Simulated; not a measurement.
# C₂H₆GaNO: a spread of methods and bases

Aim: run C₂H₆GaNO under a spread of inputs, and see what each costs and gives.

Program: an electronic-structure code, Gaussian basis. Level of theory: the settings change from run to run. These are calculated values, not measurements.

## Step 1: The relaxed structure

The structure was relaxed beforehand with PBE0-D4 in a triple-zeta def2 set.

11 atoms, charge 0, spin multiplicity 1.

Atoms are counted from 1 here; the program's logs count them from 0.

Bond lengths: N1–C2 1.452 Å, N1–Ga5 2.107 Å, N1–H6 1.015 Å, N1–H7 1.015 Å, C2–C3 1.344 Å, C2–H8 1.080 Å, C3–O4 1.308 Å, C3–H9 1.090 Å, O4–Ga5 1.896 Å, Ga5–H10 1.568 Å, Ga5–H11 1.568 Å. Angles: C2–N1–Ga5 103.1°, C2–N1–H6 112.0°, C2–N1–H7 112.0°, Ga5–N1–H6 111.3°, Ga5–N1–H7 111.3°, H6–N1–H7 107.2°, N1–C2–C3 116.1°, N1–C2–H8 119.6°, C3–C2–H8 124.3°, C2–C3–O4 124.2°, C2–C3–H9 119.6°, O4–C3–H9 116.2°, C3–O4–Ga5 110.9°, N1–Ga5–O4 85.7°, N1–Ga5–H10 106.1°, N1–Ga5–H11 106.1°, O4–Ga5–H10 112.3°, O4–Ga5–H11 112.3° and more.

Geometry (Å):

```xyz
11
charge 0, multiplicity 1
N     0.1464    0.6666    0.8140
C    -0.0916   -0.7579    0.9658
C    -0.2555   -1.4549   -0.1713
O    -0.2126   -0.9290   -1.3680
Ga    0.1097    0.9367   -1.2753
H     1.0398    0.9472    1.2068
H    -0.5700    1.2229    1.2706
H    -0.1266   -1.1899    1.9551
H    -0.4375   -2.5289   -0.1234
H    -1.1767    1.7784   -1.5827
H     1.5746    1.3087   -1.6917
```

## Step 2: B97/def2-mTZVP

Input file in.yaml:

```yaml
crystal:
  periodic: [false, false, false]
  atoms:
    - {symbol: N, position_ang: [0.146360, 0.666631, 0.813993]}
    - {symbol: C, position_ang: [-0.091565, -0.757850, 0.965815]}
    - {symbol: C, position_ang: [-0.255549, -1.454886, -0.171284]}
    - {symbol: O, position_ang: [-0.212569, -0.929037, -1.368007]}
    - {symbol: Ga, position_ang: [0.109728, 0.936705, -1.275274]}
    - {symbol: H, position_ang: [1.039779, 0.947218, 1.206790]}
    - {symbol: H, position_ang: [-0.570030, 1.222932, 1.270634]}
    - {symbol: H, position_ang: [-0.126615, -1.189869, 1.955088]}
    - {symbol: H, position_ang: [-0.437482, -2.528913, -0.123363]}
    - {symbol: H, position_ang: [-1.176696, 1.778373, -1.582657]}
    - {symbol: H, position_ang: [1.574630, 1.308686, -1.691745]}
basis:
  gaussian: {orbitals: def2-mTZVP}
hamiltonian: {xc: {name: B97}}
```

Launch:

```bash
dft run in.yaml --threads 4 --pin off --events-out ev --progress --plain --max-ram 10444MiB
```

Log:

```text
Functional definition: B97
  name "B97"
  cite "Becke, J. Chem. Phys. 107, 8554 (1997) doi:10.1063/1.475007"
  parameter cx = 0.1943
  parameter cx0 = 0.8094
  parameter cx1 = 0.5073
  parameter cx2 = 0.7481
  parameter css0 = 0.1737
  parameter css1 = 2.3487
  parameter css2 = -2.4868
  parameter cos0 = 0.9454
  parameter cos1 = 0.7471
  parameter cos2 = -4.5961
  exchange = spin_sum(e_x_unif_s*poly(b97_u_x, cx0, cx1, cx2)) + cx*exact_x
  correlation = spin_sum(e_c_pw_same_spin*poly(b97_u_same, css0, css1, css2))
      + integral(e_c_pw_opposite_spin*poly(b97_u_opposite, cos0, cos1, cos2))
1331 factors; their error is unknown
mean field evaluation 1: about -58075.2280 eV, gradient 7.0e1 eV
mean field evaluation 2: about -58062.6237 eV, gradient 1.1e2 eV
mean field evaluation 4: about -58084.1167 eV, gradient 9.2e0 eV
mean field evaluation 8: about -58084.2881 eV, gradient 1.2e-1 eV
mean field evaluation 16: about -58084.4407 eV, gradient 2.1e-4 eV
mean field -58084.44067355 eV, -2134.5638237050 hartree, gradient 2.7e-5 eV, S^2 0.000000; 0 other end points of the search recorded, 0 dependent functions left out
reference -58084.44070169 eV, -2134.5638247392 hartree; 32, 32 occupied and 103, 103 virtual orbitals, 1331 factors
Total energy: -58084.44070169 eV, -2134.5638247392 hartree
```

Wall time 1.6 s (4 threads of Intel Xeon 6975P-C, shared host); peak memory 0.48 GiB.

## Step 3: rPW86-PBE/ANO-RCC-VTZP

This run has density fitting with def2-universal-jkfit, D3(BJ) with three-body dispersion.

in.yaml: that of step 2 with these lines changed.

```diff
@@ -15,3 +15,3 @@
 basis:
-  gaussian: {orbitals: def2-mTZVP}
-hamiltonian: {xc: {name: B97}}
+  gaussian: {orbitals: ANO-RCC-VTZP, fitting: {mean_field: def2-universal-jkfit}}
+hamiltonian: {xc: {name: rPW86-PBE}, dispersion: d3bjatm}
```

Launched as before.

Log:

```text
Functional definition: rPW86-PBE
  name "rPW86-PBE"
  cite "Murray, Lee & Langreth, J. Chem. Theory Comput. 5, 2754 (2009) doi:10.1021/ct900365q"
  cite "Perdew, Burke & Ernzerhof, Phys. Rev. Lett. 77, 3865 (1996) doi:10.1103/PhysRevLett.77.3865"
  parent pbe
  exchange = rpw86_x
  correlation = pbe_c
678 factors; integrals over basis functions are off by at most 5.8e-1 eV
mean field evaluation 1: about -58632.3363 eV, gradient 9.0e1 eV
mean field evaluation 2: about -58541.6326 eV, gradient 2.1e2 eV
mean field evaluation 4: about -58645.3890 eV, gradient 2.7e1 eV
mean field evaluation 8: about -58646.7853 eV, gradient 4.8e-1 eV
mean field evaluation 16: about -58646.7901 eV, gradient 1.5e-4 eV
mean field -58646.79006740 eV, -2155.2297827547 hartree, gradient 2.2e-5 eV, S^2 0.000000; 0 other end points of the search recorded, 0 dependent functions left out
reference -58646.79024489 eV, -2155.2297892776 hartree; 32, 32 occupied and 215, 215 virtual orbitals, 678 factors
Total energy: -58647.02519735 eV, -2155.2384236210 hartree
Relativity: scalar
```

Wall time 4.1 s (4 threads of Intel Xeon 6975P-C, shared host); peak memory 0.48 GiB.

## Step 4: CAM-B3LYP/aug-pcseg-2

Set apart from the defaults: charge +1, multiplicity 2, a point charge of -1.00 e beside it, D3(BJ) dispersion.

in.yaml: that of step 3 with these lines changed.

```diff
@@ -15,3 +15,6 @@
 basis:
-  gaussian: {orbitals: ANO-RCC-VTZP, fitting: {mean_field: def2-universal-jkfit}}
-hamiltonian: {xc: {name: rPW86-PBE}, dispersion: d3bjatm}
+  gaussian: {orbitals: aug-pcseg-2, point_charges: [{charge: -1.00, position_ang: [6.015, 0.122, -0.999]}]}
+total_charge: 1
+magnetization: {spin_polarized: true, initial_magnetization: 1}
+hamiltonian: {xc: {name: CAM-B3LYP}, dispersion: d3bj}
+output: {forces: true}
```

The command is unchanged.

Log (excerpt; [...] marks lines left out):

```text
Functional definition: CAM-B3LYP
  name "CAM-B3LYP"
  cite "Yanai, Tew & Handy, Chem. Phys. Lett. 393, 51 (2004) doi:10.1016/j.cplett.2004.06.011"
  cite "Iikura, Tsuneda, Yanai & Hirao, J. Chem. Phys. 115, 3540 (2001) doi:10.1063/1.1383587"
  cite "Becke, Phys. Rev. A 38, 3098 (1988) doi:10.1103/PhysRevA.38.3098"
  cite "Lee, Yang & Parr, Phys. Rev. B 37, 785 (1988) doi:10.1103/PhysRevB.37.785"
  cite "Vosko, Wilk & Nusair, Can. J. Phys. 58, 1200 (1980) doi:10.1139/p80-159"
[...]
  # Exact exchange under (alpha + beta erf(omega r))/r, Becke's under what is left of 1/r.
[...]
1618 factors; their error is unknown
742 factors; integrals over basis functions are off by at most 2.8e-5 eV
[...]
mean field -58085.35509476 eV, -2134.5974280645 hartree, gradient 4.0e-5 eV, S^2 0.771588; 0 other end points of the search recorded, 0 dependent functions left out
[...]
Atom 1 at    -0.091565    -0.757850     0.965815 Å, force     0.494627     2.486138     1.580440 eV/Å
Atom 2 at    -0.255549    -1.454886    -0.171284 Å, force    -0.381040    -1.713822    -3.736452 eV/Å
Atom 3 at    -0.212569    -0.929037    -1.368007 Å, force    -0.201814    -1.175855     2.734893 eV/Å
Atom 4 at     0.109728     0.936705    -1.275274 Å, force     0.699880     2.085969    -0.920862 eV/Å
Atom 5 at     1.039779     0.947218     1.206790 Å, force     0.302980    -0.025119     0.117619 eV/Å
Atom 6 at    -0.570030     1.222932     1.270634 Å, force    -0.108841     0.004268     0.161161 eV/Å
Atom 7 at    -0.126615    -1.189869     1.955088 Å, force     0.017249    -0.131295    -0.038899 eV/Å
Atom 8 at    -0.437482    -2.528913    -0.123363 Å, force     0.060640     0.139162    -0.078913 eV/Å
Atom 9 at    -1.176696     1.778373    -1.582657 Å, force     0.066306    -0.403318     0.160295 eV/Å
Atom 10 at     1.574630     1.308686    -1.691745 Å, force    -0.341035    -0.307861     0.141637 eV/Å
Dipole moment:     0.170175    -0.395785     1.304363 e Å
```

It took 28 s on 4 threads of Intel Xeon 6975P-C, shared host; peak memory 3.3 GiB.

Largest force 4.128 eV/Å, ⟨S²⟩ 0.772.

## Step 5: SPW92/def2-SVP

This run has high accuracy, the search for lower states set to light.

in.yaml: that of step 4 with these lines changed.

```diff
@@ -15,6 +15,6 @@
 basis:
-  gaussian: {orbitals: aug-pcseg-2, point_charges: [{charge: -1.00, position_ang: [6.015, 0.122, -0.999]}]}
-total_charge: 1
-magnetization: {spin_polarized: true, initial_magnetization: 1}
-hamiltonian: {xc: {name: CAM-B3LYP}, dispersion: d3bj}
+  gaussian: {orbitals: def2-SVP}
+hamiltonian: {xc: {name: SPW92}}
+accuracy: high
+scf: {lower_state_search: light}
 output: {forces: true}
```

The command is unchanged.

Log (excerpt; [...] marks lines left out):

```text
Functional definition: SPW92
  name "SPW92"
  cite "Dirac, Proc. Camb. Phil. Soc. 26, 376 (1930) doi:10.1017/S0305004100016108"
  cite "Slater, Phys. Rev. 81, 385 (1951) doi:10.1103/PhysRev.81.385"
  cite "Perdew & Wang, Phys. Rev. B 45, 13244 (1992) doi:10.1103/PhysRevB.45.13244"
[...]
2765 factors; integrals over basis functions are off by at most 4.4e-9 eV
[...]
mean field -57947.10585355 eV, -2129.5168621589 hartree, gradient 5.2e-8 eV, S^2 0.000000; 0 other end points of the search recorded, 0 dependent functions left out
[...]
reference -57947.10585755 eV, -2129.5168623060 hartree; 32, 32 occupied and 86, 86 virtual orbitals, 2765 factors
Total energy: -57947.10585755 eV, -2129.5168623060 hartree
Atom 0 at     0.146360     0.666631     0.813993 Å, force    -0.183541    -0.903036    -0.727993 eV/Å
Atom 1 at    -0.091565    -0.757850     0.965815 Å, force     0.147445     0.889395    -0.121246 eV/Å
Atom 2 at    -0.255549    -1.454886    -0.171284 Å, force     0.031688     0.327216    -0.619291 eV/Å
Atom 3 at    -0.212569    -0.929037    -1.368007 Å, force     0.031997     0.183542     0.019162 eV/Å
Atom 4 at     0.109728     0.936705    -1.275274 Å, force    -0.012913    -0.111139     0.151232 eV/Å
Atom 5 at     1.039779     0.947218     1.206790 Å, force     0.689813     0.248968     0.264079 eV/Å
Atom 6 at    -0.570030     1.222932     1.270634 Å, force    -0.545493     0.460429     0.313042 eV/Å
Atom 7 at    -0.126615    -1.189869     1.955088 Å, force    -0.025956    -0.308806     0.682947 eV/Å
Atom 8 at    -0.437482    -2.528913    -0.123363 Å, force    -0.122292    -0.718687     0.017306 eV/Å
Atom 9 at    -1.176696     1.778373    -1.582657 Å, force    -0.011450    -0.032852     0.010628 eV/Å
Atom 10 at     1.574630     1.308686    -1.691745 Å, force     0.000702    -0.035029     0.010133 eV/Å
Dipole moment:     0.073042     0.232975     0.838060 e Å
```

Wall time 1.9 s (4 threads of Intel Xeon 6975P-C, shared host); peak memory 0.48 GiB.

Largest force 1.174 eV/Å, dipole 4.19 D.

## Step 6: B3LYP/x2c-TZVPPall

Set apart from the defaults: a grid of angular degree 23, D4 dispersion, the search for lower states set to full.

in.yaml: that of step 5 with these lines changed.

```diff
@@ -15,6 +15,5 @@
 basis:
-  gaussian: {orbitals: def2-SVP}
-hamiltonian: {xc: {name: SPW92}}
-accuracy: high
-scf: {lower_state_search: light}
+  gaussian: {orbitals: x2c-TZVPPall, final_grid: {core_spheres: 8, valence_spheres: 7, degree: 23}}
+hamiltonian: {xc: {name: B3LYP}, dispersion: d4}
+scf: {lower_state_search: full}
 output: {forces: true}
```

Launched as before.

Log (excerpt; [...] marks lines left out):

```text
Functional definition: B3LYP
  name "B3LYP"
  cite "Stephens, Devlin, Chabalowski & Frisch, J. Phys. Chem. 98, 11623 (1994) doi:10.1021/j100096a001"
  cite "Becke, Phys. Rev. A 38, 3098 (1988) doi:10.1103/PhysRevA.38.3098"
  cite "Lee, Yang & Parr, Phys. Rev. B 37, 785 (1988) doi:10.1103/PhysRevB.37.785"
  cite "Vosko, Wilk & Nusair, Can. J. Phys. 58, 1200 (1980) doi:10.1139/p80-159"
[...]
1420 factors; their error is unknown
[...]
mean field -58611.62622305 eV, -2153.9375353098 hartree, gradient 5.4e-5 eV, S^2 0.000000; 0 other end points of the search recorded, 0 dependent functions left out
[...]
reference -58611.62652531 eV, -2153.9375464178 hartree; 32, 32 occupied and 224, 224 virtual orbitals, 1420 factors
Total energy: -58612.04859158 eV, -2153.9530570671 hartree
Relativity: scalar
Atom 0 at     0.146360     0.666631     0.813993 Å, force     0.044326     0.227969     0.133036 eV/Å
Atom 1 at    -0.091565    -0.757850     0.965815 Å, force    -0.036963    -0.253424     0.163647 eV/Å
Atom 2 at    -0.255549    -1.454886    -0.171284 Å, force    -0.044011    -0.308361     0.222012 eV/Å
Atom 3 at    -0.212569    -0.929037    -1.368007 Å, force    -0.013491    -0.016311    -0.271327 eV/Å
Atom 4 at     0.109728     0.936705    -1.275274 Å, force     0.052370     0.366214    -0.258265 eV/Å
Atom 5 at     1.039779     0.947218     1.206790 Å, force    -0.013916     0.021701     0.005431 eV/Å
Atom 6 at    -0.570030     1.222932     1.270634 Å, force     0.020592     0.015648     0.004054 eV/Å
Atom 7 at    -0.126615    -1.189869     1.955088 Å, force     0.002526     0.031613    -0.074653 eV/Å
Atom 8 at    -0.437482    -2.528913    -0.123363 Å, force     0.012676     0.076477    -0.010718 eV/Å
Atom 9 at    -1.176696     1.778373    -1.582657 Å, force     0.137448    -0.106225     0.037473 eV/Å
Atom 10 at     1.574630     1.308686    -1.691745 Å, force    -0.161557    -0.055300     0.049310 eV/Å
Dipole moment:     0.069270     0.219741     0.799990 e Å
```

Run time: 2.5 s. Hardware: 4 threads of Intel Xeon 6975P-C, shared host; peak memory 0.81 GiB.

Largest force 0.451 eV/Å, dipole 4.00 D.

[end of part 1 of 2]
